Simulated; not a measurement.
# SiNi: scans of the energy surface, part 3 of 3

The task, for SiNi: break the symmetry and see whether a relaxation comes back and disturb the structure and relax it again.

DFT PBEsol, scalar-relativistic, plane waves, PAW.

## 8. Relaxation of the disturbed structure

Contents of input.yaml:

```yaml
crystal:
  lattice:
    - [5.087828292, 0.0, 0.0]
    - [0.0, 3.3577714997, 0.0]
    - [0.0, 0.0, 5.527830168]
  atoms:
    - { symbol: Si, position: [0.317566035, 0.7533828495, 0.0867879753] }
    - { symbol: Si, position: [0.1745213426, 0.246867314, 0.5859758174] }
    - { symbol: Si, position: [0.8234119144, 0.7601407467, 0.4104335845] }
    - { symbol: Si, position: [0.6798420824, 0.2458228155, 0.9154902828] }
    - { symbol: Ni, position: [0.010804755, 0.2517419234, 0.1913324791] }
    - { symbol: Ni, position: [0.489371329, 0.7426766169, 0.6848802714] }
    - { symbol: Ni, position: [0.5108109555, 0.2544005831, 0.3099869497] }
    - { symbol: Ni, position: [0.9936715862, 0.744967151, 0.8151126397] }
basis:
  ecutwfc: 420
kpoints:
  mp_grid: { grid: [8, 10, 6] }
hamiltonian:
  xc: pbesol
scf:
  occupations: { method: gaussian, width: 0.15 }
output:
  forces: true
  stress: true
  eigenvalues: true
relax:
  adjacent_minimum: "off"
  f_tol: 0.01
  max_steps: 80
```

On the command line:

```sh
$ dft run input.yaml --threads 2 --pin off --max-ram 5120MiB --backend cpu --events-out ev --progress --plain --runs-dir out
```

The program printed:

```text
Warning: output.stress: scf.convergence.dr2_threshold = 1e-7 eV (the SCF's general default) is looser than the 8e-10 eV advised for a printed stress (1e-10 eV for each atom of the cell: 8). What an SCF threshold leaves in a stress goes as its square root, and in the free energy as the threshold itself, and one threshold admits the most on a small cell: of the crystals measured, under no hybrid functional and no lock of the moments, on runs that ended without the residual-converged pass, on stresses that held no estimate of that error, the worst erred by over 100 MPa in a component at 1e-7 eV an atom and by under 5 at 1e-10. Every solve of this run answers to scf.convergence.dr2_threshold, and the tensor of one is reported: a single SCF on the reported geometry and on this run's grids (its basis.xc_grid and basis.ecutrho_ratio typed), with scf.convergence.dr2_threshold at 8e-10 eV or tighter, prints it and tightens no other solve. Else set scf.convergence.dr2_threshold to 8e-10 eV or tighter. The threshold is an SCF's pass mark: one that does not reach it within its budget of iterations ends unconverged, or closes short of it on a stop that the run arms, and scf.convergence.dr2_threshold's page says what that costs each kind of run
Warning: RAYON_NUM_THREADS=2 ignored (pool sized by the plan → 2); use --threads N
Engine: dft, aarch64-unknown-linux-gnu
Pseudopotentials: kind: paw
Pseudopotential: Si, paw, valence charge 4, recommended cutoff 420 eV (normal), Si.paw
Pseudopotential: Ni, paw, valence charge 18, recommended cutoff 420 eV (normal), Ni.paw
Functional definition: PBEsol
  exchange = pbesol_x
  correlation = pbesol_c
Crystal: 8 atoms, lattice volume = 94.436 Å³
Basis set: ecut = 420 eV, 1845 PW (Γ), exchange–correlation on 72×48×80 points (8 copies of the dense FFT grid, shifted against one another)
Bands: 53, of which v1, the nominal top of the filled ones, is band 44 counted from 1 (43 counted from 0)
Symmetry: 1 space group operations
Space group: P1 (ITA 1), of the structure as read, at distance tolerance 4.6e-5 Å
k-points: 244 of 480 (time reversal used)
Non-local potential: Si, projectors of the file, l = 0: 2, l = 1: 2, l = 2: 2
Non-local potential: Ni, projectors of the file, l = 0: 3, l = 1: 2, l = 2: 3, l = 3: 1
PAW form: soft (Blöchl's): semilocal exchange-correlation on the pseudo side does not see the compensation charge
PAW frozen core: Si, regenerated for the run's functional, and the local potential with it (the file was generated under x = pbe(κ = 0.804, μ = 0.2195149727645171), c = pbe(β = 0.06672455060314922))
PAW frozen core: Ni, regenerated for the run's functional, and the local potential with it (the file was generated under x = pbe(κ = 0.804, μ = 0.2195149727645171), c = pbe(β = 0.06672455060314922))
PAW one-centre angular grid: Si, 110 points (default); XC on 64 Gauss nodes
PAW one-centre angular grid: Ni, 590 points (default); XC on 64 Gauss nodes
Initial density: superposition of atomic densities (neutral atoms: chi_scale 0, normalization atom), corrected by the library's trained network
Initial wavefunctions: pseudopotential atomic-orbital guess
Functional: x = pbesol(κ = 0.804, μ = 0.12345679012345678), c = pbesol(β = 0.046)
SCF iter   1: F=—  HF=-25710.597285 eV  |F-HF|=—  |Δ(HF+E_count)|=         —  Δρ=1.59e-2  dr2=1.25e-1  ethr=1.77e-3  ⟨swp⟩=7.1  Hψ=50219  notcnv=0
preconditioner: auto → Kerker (q_TF=auto, 2.696 Å⁻¹)  [metal: Δε(μ)=0.036 eV  Ē_g=7.211 eV  σ=0.150 eV  W_gap=0.13  n_scr=34 (ndim 8)  ℏωp=28.6 eV  f_vac=0.000  D(μ)=1.67/eV (n_scr^D=8)]
SCF iter   2: F=—  HF=-25710.577708 eV  |F-HF|=—  |Δ(HF+E_count)|=   1.96e-2  Δρ=3.76e-3  dr2=6.80e-3  ethr=1.42e-4  ⟨swp⟩=2.8  Hψ=25724  notcnv=0  defer=288
SCF iter   3: F=—  HF=-25710.576712 eV  |F-HF|=—  |Δ(HF+E_count)|=   9.96e-4  Δρ=1.10e-3  dr2=7.04e-4  ethr=7.72e-6  ⟨swp⟩=1.2  Hψ=13032  notcnv=0  defer=288
SCF iter   4: F=—  HF=-25710.576539 eV  |F-HF|=—  |Δ(HF+E_count)|=   1.73e-4  Δρ=2.26e-4  dr2=5.01e-5  ethr=8.00e-7  ⟨swp⟩=2.1  Hψ=17903  notcnv=0  defer=288
SCF iter   5: F=—  HF=-25710.576535 eV  |F-HF|=—  |Δ(HF+E_count)|=   4.05e-6  Δρ=5.75e-5  dr2=3.80e-6  ethr=5.70e-8  ⟨swp⟩=2.3  Hψ=18977  notcnv=0  defer=288
SCF iter   6: F=-25710.576534 eV  HF=-25710.576535 eV  |F-HF|=3.18e-7  |Δ(HF+E_count)|=   5.19e-7  Δρ=2.69e-5  dr2=5.21e-7  ethr=2.84e-9  ⟨swp⟩=8.8  Hψ=58538  notcnv=0
SCF 1 converged in 6 iterations: F = -25710.576534 eV  dr2 = 5.21e-7
relax step   1: F+E_penalty+E_count = -25710.57653446 eV  Δ(F+E_penalty+E_count) = +0.000e0 eV  max|allowed force component| = 3.603e-1 eV/Å  Δτ_max = 0.0000 Å  (6 SCF iters, dr2 threshold 2.50e-6 eV, accepted)
Initial density: handed on by an earlier stage of this run
Initial wavefunctions: those handed on with the density
iter 1 solved again at ethr=2.75e-6 eV; its pass at ethr=3.10e-3 eV (dr2=2.42e-3 eV) is discarded
SCF iter   1: F=—  HF=-25710.595245 eV  |F-HF|=—  |Δ(HF+E_count)|=         —  Δρ=1.67e-3  dr2=2.35e-3  ethr=2.75e-6  ⟨swp⟩=2.3  Hψ=39143  notcnv=0  defer=633
preconditioner: auto → Kerker (q_TF=auto, 2.696 Å⁻¹)  [metal: Δε(μ)=0.040 eV  Ē_g=7.230 eV  σ=0.150 eV  W_gap=0.15  n_scr=34 (ndim 8)  ℏωp=28.6 eV  f_vac=0.000  D(μ)=1.61/eV (n_scr^D=8)]
SCF iter   2: F=—  HF=-25710.594911 eV  |F-HF|=—  |Δ(HF+E_count)|=   3.34e-4  Δρ=8.95e-4  dr2=9.72e-4  ethr=2.67e-6  ⟨swp⟩=1.0  Hψ=12295  notcnv=0  defer=633
SCF iter   3: F=—  HF=-25710.594664 eV  |F-HF|=—  |Δ(HF+E_count)|=   2.47e-4  Δρ=2.54e-4  dr2=8.13e-5  ethr=1.10e-6  ⟨swp⟩=2.2  Hψ=18170  notcnv=0  defer=633
SCF iter   4: F=—  HF=-25710.594642 eV  |F-HF|=—  |Δ(HF+E_count)|=   2.19e-5  Δρ=1.20e-4  dr2=1.72e-5  ethr=9.24e-8  ⟨swp⟩=2.0  Hψ=18625  notcnv=0  defer=633
iter 5 did not close the SCF: its close was put off for the readings that it lacked (scf_convergence_deferred on its scf_iter line)
SCF iter   5: F=-25710.594639 eV  HF=-25710.594640 eV  |F-HF|=6.97e-7  |Δ(HF+E_count)|=   1.64e-6  Δρ=2.22e-5  dr2=7.10e-7  ethr=1.95e-8  ⟨swp⟩=1.3  Hψ=12666  notcnv=0  defer=633
SCF iter   6: F=-25710.594640 eV  HF=-25710.594640 eV  |F-HF|=4.00e-8  |Δ(HF+E_count)|=   1.19e-7  Δρ=7.09e-6  dr2=5.19e-8  ethr=8.07e-10  ⟨swp⟩=8.3  Hψ=45309  notcnv=0
SCF 2 converged in 6 iterations: F = -25710.594640 eV  dr2 = 5.19e-8
relax step   2: F+E_penalty+E_count = -25710.59463991 eV  Δ(F+E_penalty+E_count) = -1.811e-2 eV  max|allowed force component| = 2.043e-1 eV/Å  Δτ_max = 0.0146 Å  (6 SCF iters, dr2 threshold 8.11e-6 eV, accepted)
SCF iter   1: F=—  HF=-25710.608223 eV  |F-HF|=—  |Δ(HF+E_count)|=         —  Δρ=2.79e-3  dr2=6.82e-3  ethr=6.87e-5  ⟨swp⟩=3.2  Hψ=25895  notcnv=0  defer=642
preconditioner: auto → Kerker (q_TF=auto, 2.696 Å⁻¹)  [metal: Δε(μ)=0.047 eV  Ē_g=7.232 eV  σ=0.150 eV  W_gap=0.18  n_scr=34 (ndim 8)  ℏωp=28.6 eV  f_vac=0.000  D(μ)=1.61/eV (n_scr^D=8)]
SCF iter   2: F=—  HF=-25710.607088 eV  |F-HF|=—  |Δ(HF+E_count)|=   1.13e-3  Δρ=1.56e-3  dr2=2.99e-3  ethr=7.75e-6  ⟨swp⟩=1.0  Hψ=14884  notcnv=0  defer=642
SCF iter   3: F=—  HF=-25710.606287 eV  |F-HF|=—  |Δ(HF+E_count)|=   8.01e-4  Δρ=4.02e-4  dr2=1.76e-4  ethr=3.40e-6  ⟨swp⟩=2.0  Hψ=18349  notcnv=0  defer=642
SCF iter   4: F=—  HF=-25710.606250 eV  |F-HF|=—  |Δ(HF+E_count)|=   3.75e-5  Δρ=1.86e-4  dr2=4.39e-5  ethr=2.00e-7  ⟨swp⟩=2.0  Hψ=19008  notcnv=0  defer=642
SCF iter   5: F=—  HF=-25710.606245 eV  |F-HF|=—  |Δ(HF+E_count)|=   4.85e-6  Δρ=4.24e-5  dr2=3.06e-6  ethr=4.99e-8  ⟨swp⟩=1.6  Hψ=14515  notcnv=0  defer=642
SCF iter   6: F=-25710.606244 eV  HF=-25710.606245 eV  |F-HF|=3.35e-7  |Δ(HF+E_count)|=   4.73e-7  Δρ=2.25e-5  dr2=4.08e-7  ethr=2.96e-9  ⟨swp⟩=10.5  Hψ=58262  notcnv=0
SCF 3 converged in 6 iterations: F = -25710.606244 eV  dr2 = 4.08e-7
relax step   3: F+E_penalty+E_count = -25710.60624434 eV  Δ(F+E_penalty+E_count) = -1.160e-2 eV  max|allowed force component| = 4.938e-3 eV/Å  Δτ_max = 0.0248 Å  (6 SCF iters, dr2 threshold 2.61e-6 eV, accepted)
iter 1 solved again at ethr=4.61e-10 eV; its pass at ethr=3.10e-3 eV (dr2=4.05e-7 eV) is discarded
SCF iter   1: F=—  HF=-25710.606234 eV  |F-HF|=—  |Δ(HF+E_count)|=         —  Δρ=2.25e-5  dr2=4.05e-7  ethr=4.61e-10  ⟨swp⟩=1.0  Hψ=31720  notcnv=0
preconditioner: auto → Kerker (q_TF=auto, 2.696 Å⁻¹)  [metal: Δε(μ)=0.053 eV  Ē_g=7.230 eV  σ=0.150 eV  W_gap=0.20  n_scr=34 (ndim 8)  ℏωp=28.6 eV  f_vac=0.000  D(μ)=1.61/eV (n_scr^D=8)]
SCF iter   2: F=—  HF=-25710.606245 eV  |F-HF|=—  |Δ(HF+E_count)|=   1.05e-5  Δρ=8.46e-6  dr2=1.35e-7  ethr=4.60e-10  ⟨swp⟩=2.7  Hψ=19407  notcnv=0
iter 3 did not close the SCF: its close was put off for the readings that it lacked (scf_convergence_deferred on its scf_iter line)
SCF iter   3: F=-25710.606245 eV  HF=-25710.606245 eV  |F-HF|=3.45e-8  |Δ(HF+E_count)|=   2.42e-8  Δρ=4.23e-6  dr2=4.29e-8  ethr=1.53e-10  ⟨swp⟩=1.0  Hψ=12295  notcnv=0
iter 4 did not close the SCF: its close was put off for the readings that it lacked (scf_convergence_deferred on its scf_iter line)
SCF iter   4: F=-25710.606245 eV  HF=-25710.606245 eV  |F-HF|=3.93e-9  |Δ(HF+E_count)|=   8.36e-9  Δρ=1.80e-6  dr2=4.32e-9  ethr=4.87e-11  ⟨swp⟩=2.1  Hψ=18113  notcnv=0
iter 5 did not close the SCF: its close was put off for the readings that it lacked (scf_convergence_deferred on its scf_iter line)
SCF iter   5: F=-25710.606245 eV  HF=-25710.606245 eV  |F-HF|=5.46e-11  |Δ(HF+E_count)|=  5.78e-10  Δρ=2.45e-7  dr2=6.36e-11  ethr=4.90e-12  ⟨swp⟩=2.5  Hψ=18132  notcnv=0
SCF iter   6: F=-25710.606245 eV  HF=-25710.606245 eV  |F-HF|=5.46e-11  |Δ(HF+E_count)|=    0.00e0  Δρ=2.86e-7  dr2=5.67e-11  ethr=1.00e-12  ⟨swp⟩=1.0  Hψ=26228  notcnv=0
SCF 4 converged in 6 iterations: F = -25710.606245 eV  dr2 = 5.67e-11
relax step   4: F+E_penalty+E_count = -25710.60624458 eV  Δ(F+E_penalty+E_count) = -2.431e-7 eV  max|allowed force component| = 5.047e-3 eV/Å  Δτ_max = 0.0000 Å  (6 SCF iters, accepted)
SCF converged after 6 iterations
Free energy (F): -25710.606245 eV
Harris-Foulkes:  -25710.606245 eV  (|F-HF|=5.46e-11)
Internal energy: -25710.588146 eV  (E = F + TS)
E sigma→0 (E₀):  -25710.597195 eV
Entropy (-TS):   -0.018099 eV (-2.262 meV/atom)
Fermi energy:    15.090251 eV
--- Per-component energies (eV) ---
  E_band       = -1273.745532
  E_kinetic    = 1316.195829
  E_local      = -17713.028375  (includes V_loc(G=0)·N_el)
  E_nonlocal   = 2639.799959
  E_hartree    = 7612.099806
  E_xc         = -568.560859
  E_vxc        = -640.417350  (∫ρ·V_xc dr)
  E_paw        = -8372.964821  (= ΣΔE_a)
  E_vpaw       = -2100.497182  (= ΣTr[D̂ρ^β])
  E_aug_tail   = 0.002172  (compensation charges beyond the density's cutoff)
  E_ewald      = -10625.047254
  E_core_change = 0.915398  (= ΣΔE_core)
  E_smearing   = -0.018099  (= −TS)
  E_closure    = -0.000000  (closes the sum)
  Σ components = -25710.606245   (vs F -25710.606245, Δ=0.00e0)
--- Forces (eV/Å), atoms counted from 1 ---
  atom   1  Si    -0.00023004    -0.00183509     0.00034293
  atom   2  Si     0.00066403    -0.00011644     0.00304387
  atom   3  Si    -0.00236727    -0.00212450     0.00087673
  atom   4  Si    -0.00032967    -0.00084017     0.00096260
  atom   5  Ni     0.00272204     0.00056033    -0.00107699
  atom   6  Ni     0.00172889     0.00504719    -0.00133425
  atom   7  Ni    -0.00123490     0.00010463     0.00025579
  atom   8  Ni    -0.00095274    -0.00079460    -0.00307084
  max |Σ_I F_I| component: 1.35e-6 eV/Å
--- Stress (GPa, compression-positive) ---
        0.116414       0.000760       0.004158
        0.000760       0.011887      -0.002114
        0.004158      -0.002114      -0.071768
  P = ⅓ Tr σ = 0.0188 GPa (0.188 kbar)
--- Band table (eV; the first three rows and the last of 244) ---
  k-point 0: bands = ["-88.6035", "-88.5991", "-88.5982", "-88.5939", "-49.2139", "-49.2070", "-49.1911", "-49.1774", "-49.1497", "-49.1461", "-49.1425", "-49.1366", "-49.1236", "-49.1177", "-49.0987", "-49.0954", "1.8414", "5.3679", "6.5303", "7.2011", "8.3698", "8.9195", "10.5161", "10.8965", "10.9560", "11.0557", "11.1209", "11.1389", "11.3475", "11.6022", "11.8878", "11.9386", "12.1818", "12.3535", "12.5647", "12.6993", "12.8005", "12.8472", "12.9177", "13.0586", "13.2646", "13.7613", "13.9345", "14.1483", "15.7412", "16.4811", "18.4309", "18.8986", "19.0859", "19.6562", "20.0429", "21.2390", "21.3109"]
  k-point 1: bands = ["-88.6034", "-88.6000", "-88.5974", "-88.5940", "-49.2135", "-49.2076", "-49.1901", "-49.1783", "-49.1494", "-49.1463", "-49.1422", "-49.1371", "-49.1231", "-49.1180", "-49.0985", "-49.0956", "1.9723", "4.7595", "6.9439", "7.2613", "8.3257", "9.2754", "10.1933", "10.8595", "10.9227", "10.9407", "10.9863", "11.3334", "11.3648", "11.6567", "11.8779", "11.8958", "12.2859", "12.4208", "12.5511", "12.5877", "12.6264", "12.8155", "12.8820", "13.0470", "13.4699", "13.8056", "14.1297", "14.2074", "15.9669", "16.8322", "17.8648", "19.1535", "19.1563", "19.2901", "19.5293", "21.2391", "21.4982"]
  k-point 2: bands = ["-88.6029", "-88.6011", "-88.5962", "-88.5945", "-49.2124", "-49.2091", "-49.1874", "-49.1808", "-49.1486", "-49.1469", "-49.1413", "-49.1384", "-49.1218", "-49.1189", "-49.0979", "-49.0962", "2.3603", "3.8214", "7.4273", "7.4838", "8.2041", "9.3334", "9.9955", "10.6624", "10.9992", "11.0479", "11.0612", "11.3333", "11.5949", "11.7716", "11.7918", "11.9494", "12.1762", "12.2046", "12.3903", "12.4704", "12.6488", "12.8449", "13.0003", "13.0865", "13.5170", "13.6940", "14.2776", "15.0082", "15.9116", "16.9211", "17.6384", "18.5252", "19.2023", "19.3711", "19.9807", "21.1833", "21.4387"]
  k-point 243: bands = ["-88.5989", "-88.5985", "-88.5985", "-88.5985", "-49.1995", "-49.1992", "-49.1990", "-49.1989", "-49.1328", "-49.1326", "-49.1325", "-49.1325", "-49.1211", "-49.1210", "-49.1210", "-49.1209", "6.3277", "6.3285", "6.3289", "6.3297", "8.3738", "8.3739", "8.3742", "8.3745", "11.2498", "11.2499", "11.2501", "11.2504", "11.6963", "11.6967", "11.6968", "11.6971", "12.3946", "12.3948", "12.3950", "12.3952", "12.8236", "12.8237", "12.8241", "12.8243", "13.1370", "13.1374", "13.1375", "13.1376", "17.7320", "17.7329", "17.7333", "17.7336", "18.6975", "18.6980", "18.6985", "18.6994", "21.1167"]
--- Relaxed structure (4 steps of the walk, 4 accepted, 0 SCFs on fresh bases) ---
  F+E_penalty+E_count = -25710.60624458 eV   max|allowed force component| = 5.047e-3 eV/Å
  atoms:
    - { symbol: Si, position: [0.32141236551191105, 0.7500794425410875, 0.08652676697145079] }
    - { symbol: Si, position: [0.17858362452680218, 0.24997432500384864, 0.5864691214953212] }
    - { symbol: Si, position: [0.8214233486453496, 0.7500890156650653, 0.4134929529081497] }
    - { symbol: Si, position: [0.6786107210647608, 0.24994912345522577, 0.9134478043886867] }
    - { symbol: Ni, position: [0.009328653702492947, 0.2500494521551602, 0.18738624343706844] }
    - { symbol: Ni, position: [0.4906027502608457, 0.7498098547729383, 0.6873770283049416] }
    - { symbol: Ni, position: [0.509392260282381, 0.25002809790713415, 0.3126225207454506] }
    - { symbol: Ni, position: [0.9906462761054566, 0.7500206885995407, 0.8126775616489317] }
```

Run time: 4.5 min. Hardware: 2 threads of Arm Neoverse V1, shared host; peak memory 1 GiB.

Step by step:

| step | E - E(step 1) (eV/cell) | largest force component (eV/Å) |
| --- | --- | --- |
| 1 | 0.0000 | 0.3603 |
| 2 | -0.0181 | 0.2043 |
| 3 | -0.0297 | 0.0049 |
| 4 | -0.0297 | 0.0050 |

Step 1 is the start.

## 9. Summary of results

The summary covers parts 1 to 3. Changes of volume or cell count from the first structure of part 1.

| quantity | value |
| --- | --- |
| cost of the disturbance (symmetry broken, then relaxed, step 3) | 80.9 meV/atom |
| end of the relaxation, from the reference (symmetry broken, then relaxed, step 3) | -0.0 meV/atom |
| final space group (symmetry broken, then relaxed, step 3) | Pnma (tolerance 0.05 Å; reference Pnma) |
| volume change (symmetry broken, then relaxed, step 3) | +0.01 % |
| cost of the disturbance (test of stability by relaxation, step 6) | 3.7 meV/atom |
| end of the relaxation, from the reference (test of stability by relaxation, step 6) | -0.0 meV/atom |
| final space group (test of stability by relaxation, step 6) | Pnma (tolerance 0.05 Å; reference Pnma) |

What this shows: Symmetry broken, then relaxed, step 3: the relaxation returns to the undisturbed structure, within 1.5 meV/atom: a sign of a true local minimum against this disturbance. Test of stability by relaxation, step 6: it comes back to the reference (within 1.5 meV/atom), so the structure resists this disturbance. The final runs have no spin polarisation, so no magnetic state was tried and one may lie lower.
